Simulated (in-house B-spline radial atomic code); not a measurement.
# Ir⁴⁷⁺: excited configurations

How much energy does it take to promote electrons of Ir⁴⁷⁺ to other shells? Each configuration is solved by itself and compared with the reference.

The numbers are computed with in-house B-spline radial atomic code version 1 (Dirac-Hartree-Fock, average of configuration, Fermi nucleus, basis-set limit), except any that are marked as measured or tabulated.

## (1) Starting point

```
element       : iridium (Z = 77)
charge        : +47
electrons     : 30
configuration : [Ar] 3d10 4s2
Hamiltonian   : Dirac-Coulomb
nucleus       : Fermi, rms radius 5.403 fm
```

The outer shells:

[Ar] 3d10 4s2
```
[Ar] core
3d [↑↓][↑↓][↑↓][↑↓][↑↓]
4s [↑↓]
```

Settings of the run:

```ini
Z = 77
electrons = 30.0
configuration = [Ar] 3d10 4s2
hamiltonian = dirac
method = hf
spin_polarised = False
nucleus = fermi
rms_radius = 5.4032
mass_number = 193
atomic_mass = 192.962923753
speed_of_light = 137.035999084
```

This reference run was done before. Its total energy is -16282.571004 hartree, and its levels are (the highest eight at most):

```
orbital  occupation  energy (eV)  <r> (bohr)
  2p1/2           2     -15364.6     0.06012
  2p3/2           4     -13727.0     0.06834
  3s1/2           2     -5520.10      0.1860
  3p1/2           2     -5260.28      0.1764
  3p3/2           4     -4881.07      0.1903
  3d3/2           4     -4469.98      0.1656
  3d5/2           6     -4387.93      0.1699
  4s1/2           2     -2659.98      0.3715
```

## (2) Configuration [Ar] 3d10 4s1 7d1

The settings differ from step 1 so:

```diff
@@ -2,3 +2,3 @@
 electrons = 30.0
-configuration = [Ar] 3d10 4s2
+configuration = [Ar] 3d10 4s1 7d1
 hamiltonian = dirac
```

Results of the run (chosen fields of its result record, rounded):

```text
{
  "status": "converged",
  "scf [iteration, energy, orbital gradient]": [
    [1, -16105.8521963, 8.29],
    [2, -16207.8586906, 1.27],
    [3, -16209.7245464, 0.55],
    [4, -16210.0693073, 0.238],
    [5, -16210.1447525, 0.0324],
    [6, -16210.1464405, 0.000184],
    [7, -16210.1464406, 2.17e-06],
    [8, -16210.1464406, 4.5e-08]
  ],
  "energy [hartree]": {"total": -16210.1464406, "kinetic": 18636.9231504, "nuclear": -37610.4427535, "coulomb": 3011.72965167, "exact_exchange": -248.356489126},
  "breit [hartree]": {"gaunt": 20.93777, "retardation": -2.14783, "frequency_dependence": -0.3963199},
  "qed [hartree]": {"self_energy": 16.2736, "uehling": -3.203354, "wichmann_kroll": 0.1348919},
  "recoil [hartree]": 0.02972289,
  "total_with_corrections [hartree]": -16178.517959,
  "orbitals [hartree, bohr; first row names the columns]": [
    ["name", "occ", "eps", "<r>"],
    ["1s1/2", 2.0, -2908.0908, 0.017436],
    ["2s1/2", 2.0, -588.42038, 0.07276],
    ["2p1/2", 2.0, -566.86112, 0.060106],
    ["2p3/2", 4.0, -506.65244, 0.068324],
    ["3s1/2", 2.0, -204.67732, 0.186],
    ["3p1/2", 2.0, -195.22133, 0.17624],
    ["3p3/2", 4.0, -181.25405, 0.19003],
    ["3d3/2", 4.0, -166.21862, 0.16539],
    ["3d5/2", 6.0, -163.19344, 0.16967],
    ["4s1/2", 1.0, -99.252778, 0.36977],
    ["7d3/2", 0.4, -25.415244, 1.3552],
    ["7d5/2", 0.6, -25.252326, 1.3644]
  ],
  "sum_r [bohr^k]": {"-1": 488.4854, "1": 5.468615, "2": 2.926818},
  "energy_minus_base [hartree]": 72.4245638,
  "energy_minus_base_with_corrections [hartree]": 72.2902276
}
```

Run time: 0.55 s. Hardware: 1 thread, shared host.

energy_minus_base is the energy less that of the reference run.

## (3) Configuration [Ar] 3d9 4s2 6d1

The settings differ from step 2 so:

```diff
@@ -2,3 +2,3 @@
 electrons = 30.0
-configuration = [Ar] 3d10 4s1 7d1
+configuration = [Ar] 3d9 4s2 6d1
 hamiltonian = dirac
```

Results of the run:

```text
{
  "status": "converged",
  "scf [iteration, energy, orbital gradient]": [
    [1, -16052.7472245, 7.6],
    [2, -16153.3766749, 1.05],
    [3, -16154.9521995, 0.455],
    [4, -16155.2503877, 0.197],
    [5, -16155.3179149, 0.0265],
    [6, -16155.3192049, 0.000139],
    [7, -16155.3192049, 5.76e-06],
    [8, -16155.3192049, 7.27e-08]
  ],
  "energy [hartree]": {"total": -16155.3192049, "kinetic": 18597.5981492, "nuclear": -37466.5726602, "coulomb": 2956.47012194, "exact_exchange": -242.814815801},
  "breit [hartree]": {"gaunt": 20.86006, "retardation": -2.136946, "frequency_dependence": -0.3953125},
  "qed [hartree]": {"self_energy": 16.35754, "uehling": -3.219303, "wichmann_kroll": 0.1355427},
  "recoil [hartree]": 0.029884,
  "total_with_corrections [hartree]": -16123.6877398,
  "orbitals [hartree, bohr; first row names the columns]": [
    ["name", "occ", "eps", "<r>"],
    ["1s1/2", 2.0, -2910.4309, 0.017437],
    ["2s1/2", 2.0, -590.89085, 0.07272],
    ["2p1/2", 2.0, -569.29812, 0.06008],
    ["2p3/2", 4.0, -509.06803, 0.068283],
    ["3s1/2", 2.0, -206.10354, 0.18517],
    ["3p1/2", 2.0, -196.61759, 0.17557],
    ["3p3/2", 4.0, -182.53079, 0.18927],
    ["3d3/2", 3.6, -167.90038, 0.16446],
    ["3d5/2", 5.4, -164.84074, 0.16869],
    ["4s1/2", 2.0, -99.48279, 0.36829],
    ["6d3/2", 0.4, -35.199091, 0.96218],
    ["6d5/2", 0.6, -34.933335, 0.97007]
  ],
  "sum_r [bohr^k]": {"-1": 486.6172, "1": 5.258636, "2": 2.012334},
  "energy_minus_base [hartree]": 127.251799,
  "energy_minus_base_with_corrections [hartree]": 127.120447
}
```

Wall time 0.52 s (1 thread, shared host).

## (4) [Ar] 3d9 4s2 7f1

The settings differ from step 3 so:

```diff
@@ -2,3 +2,3 @@
 electrons = 30.0
-configuration = [Ar] 3d9 4s2 6d1
+configuration = [Ar] 3d9 4s2 7f1
 hamiltonian = dirac
```

Results of the run:

```text
{
  "status": "converged",
  "scf [iteration, energy, orbital gradient]": [
    [1, -16041.6866226, 7.55],
    [2, -16142.8233681, 1.0],
    [3, -16144.2922439, 0.436],
    [4, -16144.5724356, 0.189],
    [5, -16144.6367855, 0.0245],
    [6, -16144.6379245, 0.000127],
    [7, -16144.6379245, 6.55e-06],
    [8, -16144.6379245, 7.79e-08]
  ],
  "energy [hartree]": {"total": -16144.6379245, "kinetic": 18586.6066492, "nuclear": -37434.7617904, "coulomb": 2946.26658122, "exact_exchange": -242.749364531},
  "breit [hartree]": {"gaunt": 20.84855, "retardation": -2.134702, "frequency_dependence": -0.3953121},
  "qed [hartree]": {"self_energy": 16.35773, "uehling": -3.219392, "wichmann_kroll": 0.1355463},
  "recoil [hartree]": 0.02988,
  "total_with_corrections [hartree]": -16113.0156234,
  "orbitals [hartree, bohr; first row names the columns]": [
    ["name", "occ", "eps", "<r>"],
    ["1s1/2", 2.0, -2910.847, 0.017437],
    ["2s1/2", 2.0, -591.27778, 0.072717],
    ["2p1/2", 2.0, -569.69307, 0.060077],
    ["2p3/2", 4.0, -509.45725, 0.068279],
    ["3s1/2", 2.0, -206.42944, 0.18515],
    ["3p1/2", 2.0, -196.94792, 0.17554],
    ["3p3/2", 4.0, -182.85615, 0.18924],
    ["3d3/2", 3.6, -168.23503, 0.16443],
    ["3d5/2", 5.4, -165.17349, 0.16866],
    ["4s1/2", 2.0, -99.767862, 0.36818],
    ["7f5/2", 0.42857, -24.390266, 1.3493],
    ["7f7/2", 0.57143, -24.333651, 1.353]
  ],
  "sum_r [bohr^k]": {"-1": 486.2041, "1": 5.642379, "2": 3.023251},
  "energy_minus_base [hartree]": 137.93308,
  "energy_minus_base_with_corrections [hartree]": 137.792563
}
```

It took 0.69 s on 1 thread, shared host.

## (5) Run with [Ar] 3d9 4s2 4f1

The settings differ from step 4 so:

```diff
@@ -2,3 +2,3 @@
 electrons = 30.0
-configuration = [Ar] 3d9 4s2 7f1
+configuration = [Ar] 3d9 4s2 4f1
 hamiltonian = dirac
```

Results of the run:

```text
{
  "status": "converged",
  "scf [iteration, energy, orbital gradient]": [
    [1, -16094.3500123, 7.54],
    [2, -16194.7668344, 1.02],
    [3, -16196.3814603, 0.437],
    [4, -16196.684307, 0.188],
    [5, -16196.7523679, 0.0257],
    [6, -16196.7536976, 0.000111],
    [7, -16196.7536976, 7.6e-06],
    [8, -16196.7536976, 5.44e-08]
  ],
  "energy [hartree]": {"total": -16196.7536976, "kinetic": 18638.257728, "nuclear": -37598.6167086, "coulomb": 3007.30418668, "exact_exchange": -243.698903732},
  "breit [hartree]": {"gaunt": 20.86483, "retardation": -2.139333, "frequency_dependence": -0.3951682},
  "qed [hartree]": {"self_energy": 16.35463, "uehling": -3.218881, "wichmann_kroll": 0.1355253},
  "recoil [hartree]": 0.02987323,
  "total_with_corrections [hartree]": -16165.1222181,
  "orbitals [hartree, bohr; first row names the columns]": [
    ["name", "occ", "eps", "<r>"],
    ["1s1/2", 2.0, -2908.7011, 0.017437],
    ["2s1/2", 2.0, -589.09984, 0.072716],
    ["2p1/2", 2.0, -567.52189, 0.060076],
    ["2p3/2", 4.0, -507.28219, 0.068278],
    ["3s1/2", 2.0, -204.34951, 0.18532],
    ["3p1/2", 2.0, -194.85929, 0.17572],
    ["3p3/2", 4.0, -180.7974, 0.18947],
    ["3d3/2", 3.6, -166.14122, 0.16465],
    ["3d5/2", 5.4, -163.08588, 0.16891],
    ["4s1/2", 2.0, -98.253282, 0.36989],
    ["4f5/2", 0.42857, -76.645398, 0.33925],
    ["4f7/2", 0.57143, -76.370111, 0.34146]
  ],
  "sum_r [bohr^k]": {"-1": 488.332, "1": 4.638673, "2": 1.092352},
  "energy_minus_base [hartree]": 85.8173067,
  "energy_minus_base_with_corrections [hartree]": 85.6859685
}
```

Wall time 0.66 s (1 thread, shared host).

Radial density 4πr²n(r) and radial functions P(r) = rR(r):

```
r (bohr)      4πr²n   3d5/2   4f7/2
 0.00133      14.40  0.0001  0.0000
 0.00191      23.98  0.0002  0.0000
 0.00274      38.35  0.0005  0.0000
 0.00393      57.99  0.0014  0.0000
 0.00565      81.20  0.0040  0.0000
 0.00812      101.8  0.0111  0.0001
  0.0117      110.4  0.0298  0.0004
  0.0167      103.6  0.0752  0.0013
  0.0241      96.05  0.1853  0.0049
  0.0346      112.6  0.4191  0.0173
  0.0497      137.9  0.8572  0.0561
  0.0713      122.0  1.5208  0.1644
   0.103      98.35  2.2390  0.4294
   0.147      114.8  2.5106  0.9106
   0.212      79.38  1.9586  1.5473
   0.304      26.30  0.9263  1.8712
   0.437      8.856  0.2126  1.4044
   0.627     0.9488  0.0177  0.5268
   0.901    0.01042  0.0003  0.0713
    1.29  6.712e-06  0.0000  0.0023
```

On the record's full grid the radial density has clear maxima near r = 0.012, 0.050, 0.15 bohr.

## (6) [Ne] 3s2 3p5 3d10 4s2 6s1

The settings differ from step 5 so:

```diff
@@ -2,3 +2,3 @@
 electrons = 30.0
-configuration = [Ar] 3d9 4s2 4f1
+configuration = [Ne] 3s2 3p5 3d10 4s2 6s1
 hamiltonian = dirac
```

Results of the run:

```text
{
  "status": "converged",
  "scf [iteration, energy, orbital gradient]": [
    [1, -16031.5956749, 8.39],
    [2, -16135.6615407, 1.14],
    [3, -16137.3101693, 0.494],
    [4, -16137.6204214, 0.214],
    [5, -16137.6902996, 0.0305],
    [6, -16137.6916618, 0.00021],
    [7, -16137.6916618, 5.99e-06],
    [8, -16137.6916618, 5.68e-08]
  ],
  "energy [hartree]": {"total": -16137.6916618, "kinetic": 18566.7282887, "nuclear": -37425.6293946, "coulomb": 2963.17596183, "exact_exchange": -241.96651783},
  "breit [hartree]": {"gaunt": 20.70331, "retardation": -2.112677, "frequency_dependence": -0.3844908},
  "qed [hartree]": {"self_energy": 16.35005, "uehling": -3.221355, "wichmann_kroll": 0.1356043},
  "recoil [hartree]": 0.02986012,
  "total_with_corrections [hartree]": -16106.1913615,
  "orbitals [hartree, bohr; first row names the columns]": [
    ["name", "occ", "eps", "<r>"],
    ["1s1/2", 2.0, -2910.7781, 0.017435],
    ["2s1/2", 2.0, -590.55813, 0.072708],
    ["2p1/2", 2.0, -569.00756, 0.06012],
    ["2p3/2", 4.0, -508.73008, 0.068343],
    ["3s1/2", 2.0, -205.61184, 0.1853],
    ["3p1/2", 1.6667, -196.46596, 0.17561],
    ["3p3/2", 3.3333, -182.41894, 0.18929],
    ["3d3/2", 4.0, -167.45909, 0.16464],
    ["3d5/2", 6.0, -164.41446, 0.16888],
    ["4s1/2", 2.0, -99.405256, 0.36836],
    ["6s1/2", 1.0, -39.010671, 0.92511]
  ],
  "sum_r [bohr^k]": {"-1": 486.0855, "1": 5.201786, "2": 1.907399},
  "energy_minus_base [hartree]": 144.879343,
  "energy_minus_base_with_corrections [hartree]": 144.616825
}
```

Wall time 0.48 s (1 thread, shared host).

## (7) Energies above the reference

| net move | configuration | energy above the reference (eV) | with Breit, QED, recoil (eV) | largest <r> (bohr) |
| --- | --- | --- | --- | --- |
| 4s → 7d | [Ar] 3d10 4s1 7d1 | 1970.77 | 1967.12 | 1.36 |
| 3d → 4f | [Ar] 3d9 4s2 4f1 | 2335.21 | 2331.63 | 0.370 |
| 3d → 6d | [Ar] 3d9 4s2 6d1 | 3462.70 | 3459.12 | 0.970 |
| 3d → 7f | [Ar] 3d9 4s2 7f1 | 3753.35 | 3749.53 | 1.35 |
| 3p → 6s | [Ne] 3s2 3p5 3d10 4s2 6s1 | 3942.37 | 3935.22 | 0.925 |

Quantum defects of the promoted electron, δ = n − ζ/√(−2ε) with ζ = 48 and ε its orbital energy in hartree:

| promotion | δ |
| --- | --- |
| 4s → 7d | 0.254 |
| 3d → 6d | 0.266 |
| 3d → 7f | 0.123 |
| 3p → 6s | 0.566 |

**Reading.** The energies run from 1970.77 eV (4s → 7d) to 3942.37 eV (3p → 6s). Koopmans' estimate of the ionisation threshold is 2659.98 eV; 3 configurations exceed it by over 2 % and could autoionise. Two partly filled shells share a symmetry and can mix in the average, which may lower the energy, for: 3d → 6d. These are averages over configurations, without correlation, not spectroscopic levels.
